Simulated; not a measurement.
# SnO: a line through a two-coordinate scan, part 2 of 2

Aim: follow the energy of SnO (Pmn2_1, No. 31; 4 atoms in the cell) along one coordinate, stretch along a over the lengths across it, with the other held at volume per atom = 20.23 Å³.

DFT PBE+D3(BJ), scalar-relativistic, plane waves, PAW. The steps go on from the part before.

## Step 6: Grid point (20.23 Å³, 1.062)

input.yaml

```yaml
crystal:
  lattice:
    - [3.5761172502, 0.0, 0.0]
    - [0.0, 5.7532656094, 0.0]
    - [0.0, 0.0, 3.9338297732]
  atoms:
    - { symbol: Sn, position: [0.0, 0.2345104856, 0.5269946555] }
    - { symbol: Sn, position: [0.5, 0.7654895144, 0.0269946555] }
    - { symbol: O, position: [0.0, 0.8836051479, 0.7230063445] }
    - { symbol: O, position: [0.5, 0.1163948521, 0.2230063445] }
basis:
  ecutwfc: 520.0
kpoints:
  mp_grid: { grid: [10, 6, 8] }
hamiltonian:
  xc: pbe
  dispersion: d3bj
scf:
  occupations: { method: gaussian, width: 0.05 }
output:
  forces: true
  stress: true
  eigenvalues: true
```

Started as:

```
dft run input.yaml --threads 1 --pin off --max-ram 2048MiB --backend cpu --events-out ev --progress --plain --runs-dir out
```

The log of the run:

```text
Warning: RAYON_NUM_THREADS=1 ignored (pool sized by the plan → 1); use --threads N
Engine: dft, x86_64-unknown-linux-gnu
Pseudopotentials: kind: paw
Pseudopotential: Sn, paw, valence charge 14, recommended cutoff 420 eV (normal), Sn.paw
Pseudopotential: O, paw, valence charge 6, recommended cutoff 420 eV (normal), O.paw
Functional definition: PBE
  parameter kappa = 0.804
  parameter beta = 0.06672455060314922
  exchange = pbe_x(kappa = kappa, mu = beta*pi^2/3)
  correlation = pbe_c(beta = beta)
Crystal: 4 atoms, lattice volume = 80.936 Å³
Basis set: ecut = 520 eV, 2191 PW (Γ), exchange–correlation on 54×90×60 points (8 copies of the dense FFT grid, shifted against one another)
Bands: 24, of which v1, the nominal top of the filled ones, is band 20 counted from 1 (19 counted from 0)
Symmetry: 4 space group operations
Space group: Pmn21 (ITA 31), of the structure as read, at distance tolerance 4.3e-5 Å
k-points: 120 of 480 (time reversal used)
Non-local potential: Sn, projectors of the file, l = 0: 2, l = 1: 2, l = 2: 2, l = 3: 2
Non-local potential: O, projectors of the file, l = 0: 2, l = 1: 2, l = 2: 1
PAW form: soft (Blöchl's): semilocal exchange-correlation on the pseudo side does not see the compensation charge
PAW one-centre angular grid: Sn, 590 points (default); XC on 64 Gauss nodes
PAW one-centre angular grid: O, 110 points (default); XC on 64 Gauss nodes
Initial density: superposition of atomic densities (neutral atoms: chi_scale 0, normalization atom), corrected by the library's trained network
Initial wavefunctions: pseudopotential atomic-orbital guess
Functional: x = pbe(κ = 0.804, μ = 0.2195149727645171), c = pbe(β = 0.06672455060314922)
SCF iter   1: F=—  HF=-13183.823069 eV  |F-HF|=—  |Δ(HF+E_count)|=         —  Δρ=2.10e-3  dr2=5.56e-3  ethr=1.77e-3  ⟨swp⟩=6.2  Hψ=13653  notcnv=0
preconditioner: auto → Resta (q_TF=auto, 2.426 Å⁻¹)  ε∞=3.3  [insulator: Δε(μ)=1.370 eV  Ē_g=17.356 eV  σ=0.050 eV  W_gap=1.00  n_scr=20 (ndim 8)  ℏωp=26.1 eV  f_vac=0.000  D(μ)=0.00/eV (n_scr^D=0)  ε∞_Penn≈3.3]
SCF iter   2: F=—  HF=-13183.821193 eV  |F-HF|=—  |Δ(HF+E_count)|=   1.88e-3  Δρ=9.43e-4  dr2=8.55e-4  ethr=1.39e-5  ⟨swp⟩=2.4  Hψ=5831  notcnv=0
SCF iter   3: F=—  HF=-13183.821337 eV  |F-HF|=—  |Δ(HF+E_count)|=   1.44e-4  Δρ=2.92e-4  dr2=8.90e-5  ethr=2.14e-6  ⟨swp⟩=3.0  Hψ=5283  notcnv=0
SCF iter   4: F=—  HF=-13183.821371 eV  |F-HF|=—  |Δ(HF+E_count)|=   3.44e-5  Δρ=9.77e-5  dr2=1.07e-5  ethr=2.23e-7  ⟨swp⟩=3.0  Hψ=5285  notcnv=0
SCF iter   5: F=—  HF=-13183.821377 eV  |F-HF|=—  |Δ(HF+E_count)|=   6.49e-6  Δρ=2.39e-5  dr2=4.60e-7  ethr=2.68e-8  ⟨swp⟩=3.0  Hψ=5280  notcnv=0
SCF iter   6: F=-13183.821378 eV  HF=-13183.821378 eV  |F-HF|=9.25e-9  |Δ(HF+E_count)|=   3.52e-7  Δρ=7.09e-6  dr2=3.25e-8  ethr=2.50e-10  ⟨swp⟩=6.7  Hψ=12945  notcnv=0
SCF 1 converged in 6 iterations: F = -13183.821378 eV  dr2 = 3.25e-8
SCF converged after 6 iterations
Free energy (F): -13183.821378 eV
Harris-Foulkes:  -13183.821378 eV  (|F-HF|=9.25e-9)
Internal energy: -13183.821378 eV  (E = F + TS)
E sigma→0 (E₀):  -13183.821378 eV
Fermi energy:    7.886725 eV
--- Per-component energies (eV) ---
  E_band       = -253.526440
  E_kinetic    = 716.470126
  E_local      = -2910.489119  (includes V_loc(G=0)·N_el)
  E_nonlocal   = 31.384565
  E_hartree    = 1532.187359
  E_xc         = -911.312343
  E_vxc        = -378.020745  (∫ρ·V_xc dr)
  E_paw        = -8585.792542  (= ΣΔE_a)
  E_vpaw       = -777.253440  (= ΣTr[D̂ρ^β])
  E_aug_tail   = 0.001535  (compensation charges beyond the density's cutoff)
  E_ewald      = -3055.449542
  E_disp       = -0.821417  (pairwise vdW)
  E_smearing   = -0.000000  (= −TS)
  E_closure    = 0.000000  (closes the sum)
  Σ components = -13183.821378   (vs F -13183.821378, Δ=0.00e0)
--- Forces (eV/Å), atoms counted from 1 ---
  atom   1  Sn     0.00000000    -0.79158348    -0.33665530
  atom   2  Sn     0.00000000     0.79158348    -0.33665530
  atom   3  O      0.00000000    -0.03763199     0.33665446
  atom   4  O      0.00000000     0.03763199     0.33665446
  max |Σ_I F_I| component: 1.69e-6 eV/Å
--- Stress (GPa, compression-positive) ---
       -8.733282       0.000000       0.000000
        0.000000      -4.238894       0.000000
        0.000000       0.000000      -4.173001
  P = ⅓ Tr σ = -5.7151 GPa (-57.151 kbar)
--- Band table (eV; the first three rows and the last of 120) ---
  k-point 0: bands = ["-13.8660", "-13.6647", "-13.6486", "-13.6134", "-13.5910", "-13.5647", "-13.5359", "-13.5235", "-13.4970", "-13.4743", "-11.0246", "-9.4874", "0.3057", "1.4319", "3.2440", "3.4311", "4.1294", "4.8444", "5.4721", "7.2004", "10.3295", "10.4183", "13.1937", "13.4644"]
  k-point 1: bands = ["-13.8596", "-13.6681", "-13.6434", "-13.6140", "-13.5936", "-13.5732", "-13.5346", "-13.5211", "-13.4989", "-13.4759", "-10.9587", "-9.5378", "0.3114", "1.4253", "3.1596", "3.4975", "4.1763", "4.8113", "5.6001", "7.0290", "10.1435", "10.3800", "12.5574", "13.5092"]
  k-point 2: bands = ["-13.8403", "-13.6850", "-13.6307", "-13.6154", "-13.6001", "-13.5892", "-13.5305", "-13.5147", "-13.5032", "-13.4805", "-10.7747", "-9.6855", "0.3501", "1.3119", "3.1495", "3.6838", "4.2931", "4.7045", "5.8234", "6.5516", "9.6579", "10.2625", "11.8444", "13.4989"]
  k-point 119: bands = ["-13.8486", "-13.8486", "-13.6001", "-13.6001", "-13.5733", "-13.5733", "-13.5205", "-13.5205", "-13.4893", "-13.4893", "-9.8441", "-9.8441", "0.5171", "0.5171", "3.3663", "3.3663", "3.8268", "3.8268", "6.6642", "6.6642", "9.5236", "9.5236", "11.3051", "11.3051"]
```

It took 12 s on 1 thread of Intel Xeon 6975P-C (Granite Rapids), shared host; peak memory 0.56 GiB.

On the map this point reads 42 meV/atom.

## Step 7: Point (20.23 Å³, 1.200)

input.yaml: that of step 6 with these lines changed.

```diff
@@ -2,5 +2,5 @@
   lattice:
-    - [3.5761172502, 0.0, 0.0]
-    - [0.0, 5.7532656094, 0.0]
-    - [0.0, 0.0, 3.9338297732]
+    - [3.8774847208, 0.0, 0.0]
+    - [0.0, 5.525164995, 0.0]
+    - [0.0, 0.0, 3.7778646138]
   atoms:
```

Started as:

```
dft run input.yaml --threads 1 --pin off --max-ram 2048MiB --backend cpu --events-out ev --progress --plain --runs-dir out
```

The log of the run:

```text
Warning: RAYON_NUM_THREADS=1 ignored (pool sized by the plan → 1); use --threads N
Engine: dft, x86_64-unknown-linux-gnu
Pseudopotentials: kind: paw
Pseudopotential: Sn, paw, valence charge 14, recommended cutoff 420 eV (normal), Sn.paw
Pseudopotential: O, paw, valence charge 6, recommended cutoff 420 eV (normal), O.paw
Functional definition: PBE
  parameter kappa = 0.804
  parameter beta = 0.06672455060314922
  exchange = pbe_x(kappa = kappa, mu = beta*pi^2/3)
  correlation = pbe_c(beta = beta)
Crystal: 4 atoms, lattice volume = 80.936 Å³
Basis set: ecut = 520 eV, 2169 PW (Γ), exchange–correlation on 60×90×60 points (8 copies of the dense FFT grid, shifted against one another)
Bands: 24, of which v1, the nominal top of the filled ones, is band 20 counted from 1 (19 counted from 0)
Symmetry: 4 space group operations
Space group: Pmn21 (ITA 31), of the structure as read, at distance tolerance 4.3e-5 Å
k-points: 120 of 480 (time reversal used)
Non-local potential: Sn, projectors of the file, l = 0: 2, l = 1: 2, l = 2: 2, l = 3: 2
Non-local potential: O, projectors of the file, l = 0: 2, l = 1: 2, l = 2: 1
PAW form: soft (Blöchl's): semilocal exchange-correlation on the pseudo side does not see the compensation charge
PAW one-centre angular grid: Sn, 590 points (default); XC on 64 Gauss nodes
PAW one-centre angular grid: O, 110 points (default); XC on 64 Gauss nodes
Initial density: superposition of atomic densities (neutral atoms: chi_scale 0, normalization atom), corrected by the library's trained network
Initial wavefunctions: pseudopotential atomic-orbital guess
Functional: x = pbe(κ = 0.804, μ = 0.2195149727645171), c = pbe(β = 0.06672455060314922)
SCF iter   1: F=—  HF=-13183.521129 eV  |F-HF|=—  |Δ(HF+E_count)|=         —  Δρ=1.89e-3  dr2=3.67e-3  ethr=1.77e-3  ⟨swp⟩=6.2  Hψ=13697  notcnv=0
preconditioner: auto → Resta (q_TF=auto, 2.426 Å⁻¹)  ε∞=3.3  [insulator: Δε(μ)=1.292 eV  Ē_g=17.204 eV  σ=0.050 eV  W_gap=1.00  n_scr=20 (ndim 8)  ℏωp=26.1 eV  f_vac=0.000  D(μ)=0.00/eV (n_scr^D=0)  ε∞_Penn≈3.3]
SCF iter   2: F=—  HF=-13183.519735 eV  |F-HF|=—  |Δ(HF+E_count)|=   1.39e-3  Δρ=9.80e-4  dr2=7.30e-4  ethr=9.17e-6  ⟨swp⟩=2.2  Hψ=6061  notcnv=0
SCF iter   3: F=—  HF=-13183.519973 eV  |F-HF|=—  |Δ(HF+E_count)|=   2.38e-4  Δρ=2.99e-4  dr2=7.91e-5  ethr=1.82e-6  ⟨swp⟩=3.0  Hψ=5280  notcnv=0
SCF iter   4: F=—  HF=-13183.519998 eV  |F-HF|=—  |Δ(HF+E_count)|=   2.54e-5  Δρ=9.16e-5  dr2=7.87e-6  ethr=1.98e-7  ⟨swp⟩=3.0  Hψ=5280  notcnv=0
SCF iter   5: F=—  HF=-13183.520002 eV  |F-HF|=—  |Δ(HF+E_count)|=   4.51e-6  Δρ=2.05e-5  dr2=3.07e-7  ethr=1.97e-8  ⟨swp⟩=2.0  Hψ=5082  notcnv=0
SCF iter   6: F=-13183.520003 eV  HF=-13183.520003 eV  |F-HF|=1.03e-8  |Δ(HF+E_count)|=   3.05e-7  Δρ=6.56e-6  dr2=2.64e-8  ethr=2.50e-10  ⟨swp⟩=6.5  Hψ=13425  notcnv=0
SCF 1 converged in 6 iterations: F = -13183.520003 eV  dr2 = 2.64e-8
SCF converged after 6 iterations
Free energy (F): -13183.520003 eV
Harris-Foulkes:  -13183.520003 eV  (|F-HF|=1.03e-8)
Internal energy: -13183.520003 eV  (E = F + TS)
E sigma→0 (E₀):  -13183.520003 eV
Fermi energy:    7.797985 eV
--- Per-component energies (eV) ---
  E_band       = -252.367624
  E_kinetic    = 716.059541
  E_local      = -2852.202758  (includes V_loc(G=0)·N_el)
  E_nonlocal   = 31.322993
  E_hartree    = 1503.374860
  E_xc         = -911.347644
  E_vxc        = -377.990067  (∫ρ·V_xc dr)
  E_paw        = -8585.197793  (= ΣΔE_a)
  E_vpaw       = -776.313849  (= ΣTr[D̂ρ^β])
  E_aug_tail   = 0.001535  (compensation charges beyond the density's cutoff)
  E_ewald      = -3084.708807
  E_disp       = -0.821929  (pairwise vdW)
  E_smearing   = -0.000000  (= −TS)
  E_closure    = 0.000000  (closes the sum)
  Σ components = -13183.520003   (vs F -13183.520003, Δ=0.00e0)
--- Forces (eV/Å), atoms counted from 1 ---
  atom   1  Sn     0.00000000    -0.41839500    -0.48883592
  atom   2  Sn     0.00000000     0.41839500    -0.48883592
  atom   3  O      0.00000000    -0.38061477     0.48883598
  atom   4  O     -0.00000000     0.38061477     0.48883598
  max |Σ_I F_I| component: 1.33e-7 eV/Å
--- Stress (GPa, compression-positive) ---
      -11.894061       0.000000       0.000000
        0.000000      -0.521660       0.000000
        0.000000       0.000000      -3.466536
  P = ⅓ Tr σ = -5.2941 GPa (-52.941 kbar)
--- Band table (eV; the first three rows and the last of 120) ---
  k-point 0: bands = ["-13.8797", "-13.7019", "-13.7018", "-13.6532", "-13.6302", "-13.6101", "-13.5654", "-13.5402", "-13.5239", "-13.4812", "-10.8358", "-9.2963", "0.4683", "1.4786", "3.0815", "3.2689", "4.3785", "4.9185", "5.6702", "7.1549", "10.4689", "10.5247", "12.8429", "13.4424"]
  k-point 1: bands = ["-13.8739", "-13.7013", "-13.6945", "-13.6545", "-13.6334", "-13.6200", "-13.5641", "-13.5376", "-13.5256", "-13.4832", "-10.7680", "-9.3442", "0.5105", "1.4972", "3.1670", "3.2319", "4.3414", "4.8786", "5.7212", "7.0556", "10.1529", "10.4448", "12.8727", "12.9652"]
  k-point 2: bands = ["-13.8562", "-13.7103", "-13.6769", "-13.6574", "-13.6414", "-13.6373", "-13.5598", "-13.5305", "-13.5300", "-13.4888", "-10.5788", "-9.4862", "0.6285", "1.4686", "3.2768", "3.4081", "4.2900", "4.7452", "5.8073", "6.7138", "9.4280", "10.0530", "12.3003", "12.9394"]
  k-point 119: bands = ["-13.8507", "-13.8507", "-13.6355", "-13.6355", "-13.6176", "-13.6176", "-13.5336", "-13.5336", "-13.5172", "-13.5172", "-9.7974", "-9.7974", "0.6472", "0.6472", "3.2871", "3.2871", "4.0850", "4.0850", "6.7665", "6.7665", "9.1819", "9.1819", "11.6050", "11.6050"]
```

It took 12 s on 1 thread of Intel Xeon 6975P-C (Granite Rapids), shared host; peak memory 0.56 GiB.

That is 117 meV/atom from the zero.

## Step 8: What came out

The summary covers parts 1 to 2.

| stretch along a over the lengths across it, relative to the relaxed cell | step | energy (meV/atom) | slope (meV/atom per unit) | pressure (GPa) | band gap on the k-mesh (eV) | largest force on an atom (eV/Å) |
| --- | --- | --- | --- | --- | --- | --- |
| 0.834 | – | 127 | −1582 | −2.33 | 1.59 | 1.31 |
| 0.886 | 3 | 65 | −855 | −3.79 | 1.55 | 1.21 |
| 0.941 | 4 | 34 | −315 | −4.82 | 1.47 | 1.09 |
| 1.000 | 5 | 27 | 79 | −5.44 | 1.38 | 0.98 |
| 1.062 | 6 | 42 | 359 | −5.71 | 1.37 | 0.86 |
| 1.129 | – | 72 | 556 | −5.66 | 1.28 | 0.74 |
| 1.200 | 7 | 117 | 695 | −5.29 | 1.29 | 0.64 |

Energies count from the relaxed crystal. Rows without a step come from runs not printed here or follow by symmetry. Slopes come from the forces (and the stress, where the cell changes), not from differences of energies.

**Reading.** The lowest point of the line is at 1.000, 27 meV/atom from the zero. A fit to energies and slopes at the lowest point and its two neighbours puts the minimum at 0.9863, with a curvature of about 6000 meV/atom per (unit)². The highest point computed, at 0.834, lies 100 meV/atom above the lowest. This is one cut through a surface in two coordinates; the map's lowest point lies off it.

The gaps are Kohn-Sham values of a semilocal functional, not quasiparticle or optical gaps. Such gaps usually fall short of the measured ones.
